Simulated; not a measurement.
# Al2O3: one atom moved over a plane, part 2 of 2

Aim: for Al2O3, map the energy of atom 4 (O) over a plane.

DFT PBEsol, scalar-relativistic, plane waves, PAW. The steps go on from the part before.

**9. Point p = 0.300, q = 0.000**

Contents of input.yaml:

```yaml
crystal:
  lattice:
    - [2.8843249483, 0.0, 0.0]
    - [-1.4421624742, 2.497898678, 0.0]
    - [0.0, 0.0, 9.33675446]
  atoms:
    - { symbol: Al, position: [0.0, 0.0, 0.14999233] }
    - { symbol: Al, position: [0.0, 0.0, 0.85000767] }
    - { symbol: O, position: [0.3333333333, 0.6666666667, 0.22231692] }
    - { symbol: O, position: [0.7826752744, 0.4182575283, 0.0] }
    - { symbol: O, position: [0.3333333333, 0.6666666667, 0.77768308] }
basis:
  ecutwfc: 420
kpoints:
  mp_grid: { grid: [9, 9, 4] }
hamiltonian:
  xc: pbesol
scf:
  occupations: { method: gaussian, width: 0.05 }
output:
  forces: true
  stress: true
  eigenvalues: true
```

Standard output, cut to the lines that bear on the results:

```text
Warning: RAYON_NUM_THREADS=1 ignored (pool sized by the plan → 1); use --threads N
[...]
Pseudopotentials: kind: paw
Pseudopotential: Al, paw, valence charge 3, recommended cutoff 420 eV (normal), Al.paw
Pseudopotential: O, paw, valence charge 6, recommended cutoff 420 eV (normal), O.paw
Functional definition: PBEsol
[...]
Crystal: 5 atoms, lattice volume = 67.269 Å³
Basis set: ecut = 420 eV, 1315 PW (Γ), exchange–correlation on 40×40×128 points (8 copies of the dense FFT grid, shifted against one another)
Bands: 17, of which v1, the nominal top of the filled ones, is band 12 counted from 1 (11 counted from 0)
Symmetry: 2 space group operations
Space group: Pm (ITA 6), of the structure as read, at distance tolerance 4.1e-5 Å
k-points: 123 of 324 (time reversal used)
[...]
SCF converged after 7 iterations
Free energy (F): -2738.100548 eV
[...]
E sigma→0 (E₀):  -2738.100548 eV
Fermi energy:    4.198645 eV
[...]
--- Forces (eV/Å), atoms counted from 1 ---
  atom   1  Al    -0.06320603    -0.05986742     0.08363164
  atom   2  Al    -0.06320603    -0.05986742    -0.08363164
  atom   3  O      0.46115216     0.36214923     0.03526293
  atom   4  O     -0.79588620    -0.60454686     0.00000000
  atom   5  O      0.46115216     0.36214923    -0.03526293
[...]
--- Stress (GPa, compression-positive) ---
        1.908376       4.644183       0.000000
        4.644178      -7.446682       0.000000
        0.000000       0.000000       0.885735
  P = ⅓ Tr σ = -1.5509 GPa (-15.509 kbar)
--- Band table (eV; the first three rows and the last of 123) ---
  k-point 0: bands = ["-16.8398", "-15.7876", "-14.5845", "-3.2333", "-0.3192", "0.3102", "0.4230", "0.5296", "0.5468", "0.7251", "1.6382", "1.7947", "6.5191", "9.2641", "9.4022", "11.0446"]
[...]
```

Run time: 10 s. Hardware: 1 thread of an x86-64 CPU, shared host; peak memory 0.48 GiB.

**10. At p = -0.300, q = -0.150**

input.yaml: that of step 9 with these lines changed.

```diff
@@ -9,3 +9,3 @@
     - { symbol: O, position: [0.3333333333, 0.6666666667, 0.22231692] }
-    - { symbol: O, position: [0.7826752744, 0.4182575283, 0.0] }
+    - { symbol: O, position: [0.5506580589, 0.2484091384, -0.0160655398] }
     - { symbol: O, position: [0.3333333333, 0.6666666667, 0.77768308] }
```

Standard output, cut to the lines that bear on the results:

```text
Warning: RAYON_NUM_THREADS=1 ignored (pool sized by the plan → 1); use --threads N
[...]
[... 4 set-up lines as earlier in the session ...]
[...]
Crystal: 5 atoms, lattice volume = 67.269 Å³
Basis set: ecut = 420 eV, 1315 PW (Γ), exchange–correlation on 40×40×128 points (8 copies of the dense FFT grid, shifted against one another)
Bands: 17, of which v1, the nominal top of the filled ones, is band 12 counted from 1 (11 counted from 0)
[... 2 set-up lines as earlier in the session ...]
k-points: 163 of 324 (time reversal used)
[...]
SCF converged after 8 iterations
Free energy (F): -2737.899754 eV
[...]
E sigma→0 (E₀):  -2737.899754 eV
Fermi energy:    4.370855 eV
[...]
--- Forces (eV/Å), atoms counted from 1 ---
  atom   1  Al     0.22787358     0.15192950    -0.70077376
  atom   2  Al    -0.37430233    -0.18431298    -1.45766988
  atom   3  O     -0.21249646    -0.27452809    -0.36386949
  atom   4  O      0.69508727     0.78606493     3.01917912
  atom   5  O     -0.33618244    -0.47916584    -0.49687675
[...]
--- Stress (GPa, compression-positive) ---
       -5.334437      -4.313363       2.371418
       -4.313363       3.225591       1.852499
        2.371420       1.852499       1.979897
  P = ⅓ Tr σ = -0.0430 GPa (-0.430 kbar)
--- Band table (eV; the first three rows and the last of 163) ---
  k-point 0: bands = ["-17.0393", "-16.0450", "-14.1441", "-3.3400", "-0.4912", "-0.3664", "-0.3276", "0.6124", "0.9045", "1.3992", "1.8032", "2.1088", "6.3483", "8.7594", "9.8518", "11.2281"]
[...]
```

Wall time 14 s (1 thread of an x86-64 CPU, shared host); peak memory 0.52 GiB.

**11. p = -0.150, q = -0.300**

input.yaml: that of step 10 with these lines changed.

```diff
@@ -9,3 +9,3 @@
     - { symbol: O, position: [0.3333333333, 0.6666666667, 0.22231692] }
-    - { symbol: O, position: [0.5506580589, 0.2484091384, -0.0160655398] }
+    - { symbol: O, position: [0.6086623628, 0.2908712358, -0.0321310795] }
     - { symbol: O, position: [0.3333333333, 0.6666666667, 0.77768308] }
```

Standard output, cut to the lines that bear on the results:

```text
[...]
SCF converged after 8 iterations
Free energy (F): -2737.439102 eV
[...]
E sigma→0 (E₀):  -2737.439102 eV
Fermi energy:    4.511104 eV
[...]
--- Forces (eV/Å), atoms counted from 1 ---
  atom   1  Al     0.11610691     0.08660932    -1.20530900
  atom   2  Al    -0.39843461    -0.27742281    -2.24185126
  atom   3  O     -0.10895215    -0.11612274    -0.64290582
  atom   4  O      0.67483012     0.64014043     5.09419857
  atom   5  O     -0.28356054    -0.33321112    -1.00425546
[...]
--- Stress (GPa, compression-positive) ---
       -0.907796      -1.960140       2.097193
       -1.960141       3.023368       1.830113
        2.097193       1.830112       1.228723
  P = ⅓ Tr σ = 1.1148 GPa (11.148 kbar)
--- Band table (eV; the first three rows and the last of 163) ---
  k-point 0: bands = ["-17.4986", "-16.2580", "-13.3759", "-3.5452", "-1.0825", "-1.0761", "-0.6542", "0.6214", "0.8756", "2.1621", "2.3289", "2.5870", "5.8932", "8.4554", "10.0324", "11.8035"]
[...]
```

Wall time 14 s (1 thread of an x86-64 CPU, shared host); peak memory 0.52 GiB.

**12. At p = -0.150, q = 0.000**

input.yaml: that of step 11 with these lines changed.

```diff
@@ -9,3 +9,3 @@
     - { symbol: O, position: [0.3333333333, 0.6666666667, 0.22231692] }
-    - { symbol: O, position: [0.6086623628, 0.2908712358, -0.0321310795] }
+    - { symbol: O, position: [0.6086623628, 0.2908712358, 0.0] }
     - { symbol: O, position: [0.3333333333, 0.6666666667, 0.77768308] }
```

Standard output, cut to the lines that bear on the results:

```text
[...]
SCF converged after 7 iterations
Free energy (F): -2738.213941 eV
[...]
E sigma→0 (E₀):  -2738.213941 eV
Fermi energy:    4.197571 eV
[...]
--- Forces (eV/Å), atoms counted from 1 ---
  atom   1  Al     0.03553163     0.03511907    -0.05015149
  atom   2  Al     0.03553163     0.03511907     0.05015149
  atom   3  O     -0.16750413    -0.19180644    -0.09089574
  atom   4  O      0.26393514     0.31336739     0.00000000
  atom   5  O     -0.16750413    -0.19180644     0.09089574
[...]
--- Stress (GPa, compression-positive) ---
       -5.573988      -2.462672       0.000000
       -2.462672      -0.657031       0.000000
        0.000000       0.000000      -1.254086
  P = ⅓ Tr σ = -2.4950 GPa (-24.950 kbar)
--- Band table (eV; the first three rows and the last of 123) ---
  k-point 0: bands = ["-16.8088", "-15.7812", "-14.5798", "-3.1904", "-0.3234", "0.3031", "0.3853", "0.5458", "0.5632", "1.0180", "1.5842", "1.5852", "6.5643", "9.2383", "9.5034", "11.0046"]
[...]
```

Wall time 9 s (1 thread of an x86-64 CPU, shared host); peak memory 0.48 GiB.

**13. At p = 0.000, q = -0.150**

input.yaml: that of step 12 with these lines changed.

```diff
@@ -9,3 +9,3 @@
     - { symbol: O, position: [0.3333333333, 0.6666666667, 0.22231692] }
-    - { symbol: O, position: [0.6086623628, 0.2908712358, 0.0] }
+    - { symbol: O, position: [0.6666666667, 0.3333333333, -0.0160655398] }
     - { symbol: O, position: [0.3333333333, 0.6666666667, 0.77768308] }
```

Standard output, cut to the lines that bear on the results:

```text
Warning: RAYON_NUM_THREADS=1 ignored (pool sized by the plan → 1); use --threads N
[...]
[... 4 set-up lines as earlier in the session ...]
[...]
Crystal: 5 atoms, lattice volume = 67.269 Å³
Basis set: ecut = 420 eV, 1315 PW (Γ), exchange–correlation on 40×40×128 points (8 copies of the dense FFT grid, shifted against one another)
Bands: 17, of which v1, the nominal top of the filled ones, is band 12 counted from 1 (11 counted from 0)
Symmetry: 6 space group operations
Space group: P3m1 (ITA 156), of the structure as read, at distance tolerance 4.1e-5 Å
k-points: 43 of 324 (time reversal used)
[...]
SCF converged after 8 iterations
Free energy (F): -2738.059046 eV
[...]
E sigma→0 (E₀):  -2738.059046 eV
Fermi energy:    4.351231 eV
[...]
--- Forces (eV/Å), atoms counted from 1 ---
  atom   1  Al    -0.00000000    -0.00000000    -0.82555456
  atom   2  Al    -0.00000000    -0.00000000    -0.87588880
  atom   3  O      0.00000000     0.00000000    -0.45177390
  atom   4  O      0.00000000    -0.00000000     2.47748334
  atom   5  O      0.00000000     0.00000000    -0.32427248
[...]
--- Stress (GPa, compression-positive) ---
       -2.374220       0.000000      -0.000000
        0.000000      -2.374220       0.000000
       -0.000000       0.000000      -1.468986
  P = ⅓ Tr σ = -2.0725 GPa (-20.725 kbar)
--- Band table (eV; the first three rows and the last of 43) ---
  k-point 0: bands = ["-17.0036", "-16.0086", "-14.1266", "-3.2764", "-0.4478", "-0.3445", "-0.3445", "0.8321", "0.8321", "1.6962", "1.6962", "1.7968", "6.3862", "8.7858", "9.9304", "11.2085"]
[...]
```

Run time: 3.5 s. Hardware: 1 thread of an x86-64 CPU, shared host; peak memory 0.4 GiB.

**14. Point p = 0.150, q = -0.300**

input.yaml: that of step 13 with these lines changed.

```diff
@@ -9,3 +9,3 @@
     - { symbol: O, position: [0.3333333333, 0.6666666667, 0.22231692] }
-    - { symbol: O, position: [0.6666666667, 0.3333333333, -0.0160655398] }
+    - { symbol: O, position: [0.7246709705, 0.3757954308, -0.0321310795] }
     - { symbol: O, position: [0.3333333333, 0.6666666667, 0.77768308] }
```

Standard output, cut to the lines that bear on the results:

```text
[...]
SCF converged after 8 iterations
Free energy (F): -2737.441514 eV
[...]
E sigma→0 (E₀):  -2737.441514 eV
Fermi energy:    4.512341 eV
[...]
--- Forces (eV/Å), atoms counted from 1 ---
  atom   1  Al    -0.05734665    -0.08694210    -1.20155651
  atom   2  Al     0.15568056     0.27573247    -2.19331797
  atom   3  O      0.12364570     0.11644834    -0.64045499
  atom   4  O     -0.60490287    -0.63842246     5.05109076
  atom   5  O      0.38292648     0.33319057    -1.01588401
[...]
--- Stress (GPa, compression-positive) ---
        2.935745       1.988439      -1.560340
        1.988438      -1.030644      -1.825092
       -1.560338      -1.825093       1.181167
  P = ⅓ Tr σ = 1.0288 GPa (10.288 kbar)
--- Band table (eV; the first three rows and the last of 163) ---
  k-point 0: bands = ["-17.4950", "-16.2585", "-13.3766", "-3.5429", "-1.0766", "-1.0738", "-0.6521", "0.6005", "0.8960", "2.1771", "2.2889", "2.6031", "5.8941", "8.4568", "10.0344", "11.8035"]
[...]
```

It took 14 s on 1 thread of an x86-64 CPU, shared host; peak memory 0.52 GiB.

**15. Point p = 0.150, q = 0.000**

input.yaml: that of step 14 with these lines changed.

```diff
@@ -9,3 +9,3 @@
     - { symbol: O, position: [0.3333333333, 0.6666666667, 0.22231692] }
-    - { symbol: O, position: [0.7246709705, 0.3757954308, -0.0321310795] }
+    - { symbol: O, position: [0.7246709705, 0.3757954308, 0.0] }
     - { symbol: O, position: [0.3333333333, 0.6666666667, 0.77768308] }
```

Standard output, cut to the lines that bear on the results:

```text
[...]
SCF converged after 7 iterations
Free energy (F): -2738.210426 eV
[...]
E sigma→0 (E₀):  -2738.210426 eV
Fermi energy:    4.201164 eV
[...]
--- Forces (eV/Å), atoms counted from 1 ---
  atom   1  Al    -0.03505999    -0.03569918    -0.06202512
  atom   2  Al    -0.03505999    -0.03569918     0.06202512
  atom   3  O      0.21628981     0.19194007    -0.08617079
  atom   4  O     -0.36245562    -0.31247532     0.00000000
  atom   5  O      0.21628981     0.19194007     0.08617079
[...]
--- Stress (GPa, compression-positive) ---
       -0.722163       2.463927       0.000000
        2.463926      -5.658409       0.000000
        0.000000       0.000000      -1.286554
  P = ⅓ Tr σ = -2.5557 GPa (-25.557 kbar)
--- Band table (eV; the first three rows and the last of 123) ---
  k-point 0: bands = ["-16.8086", "-15.7807", "-14.5775", "-3.1896", "-0.3222", "0.3135", "0.3760", "0.5502", "0.5582", "1.0143", "1.5837", "1.5923", "6.5625", "9.2382", "9.5060", "11.0069"]
[...]
```

It took 8.8 s on 1 thread of an x86-64 CPU, shared host; peak memory 0.48 GiB.

**16. The scan collected**

Energy above the undisturbed cell in eV/cell; points alike by symmetry are filled in, and a dash was not computed:

```
 p \ q  -0.300  -0.150  0.000  0.150  0.300
-0.300   1.022   0.346  0.119  0.346  1.022
-0.150   0.806       –  0.032      –  0.806
 0.000   0.738   0.186  0.000  0.186  0.738
 0.150   0.804       –  0.035      –  0.804
 0.300   0.999       –  0.145      –  0.999
```

Pressure in GPa:

```csv
p \ q,-0.300,-0.150,0.000,0.150,0.300
-0.300,3.1,0.0,-1.1,0.0,3.1
-0.150,1.1,–,-2.5,–,1.1
0.000,0.5,-2.1,-2.9,-2.1,0.5
0.150,1.0,–,-2.6,–,1.0
0.300,2.4,–,-1.6,–,2.4
```

Gap on the mesh in eV:

```
 p \ q  -0.300  -0.150  0.000  0.150  0.300
-0.300    2.68    3.96   4.68   3.96   2.68
-0.150    2.77       –   4.73      –   2.77
 0.000    2.80    4.07   4.75   4.07   2.80
 0.150    2.76       –   4.72      –   2.76
 0.300    2.67       –   4.64      –   2.67
```

**17. Results**

What follows sums up all 2 parts.

```
                         quantity                                       value
                    highest point  1.022 eV/cell at (p, q) = (-0.300, -0.300)
lowest point away from the origin            0.032 eV/cell at (-0.150, 0.000)
```

What this shows: No computed point lies below the origin. Read as harmonic, the points at ±0.150 Å give force constants of 2.96 eV/Å² along p and 16.58 eV/Å² along q: the atom moves more easily along p. The gap on the mesh runs from 2.67 to 4.75 eV over the map. Where a structure here is layered, its layers are held mostly by dispersion, which this level lacks, so their spacing and the stiffness across them are unreliable there.
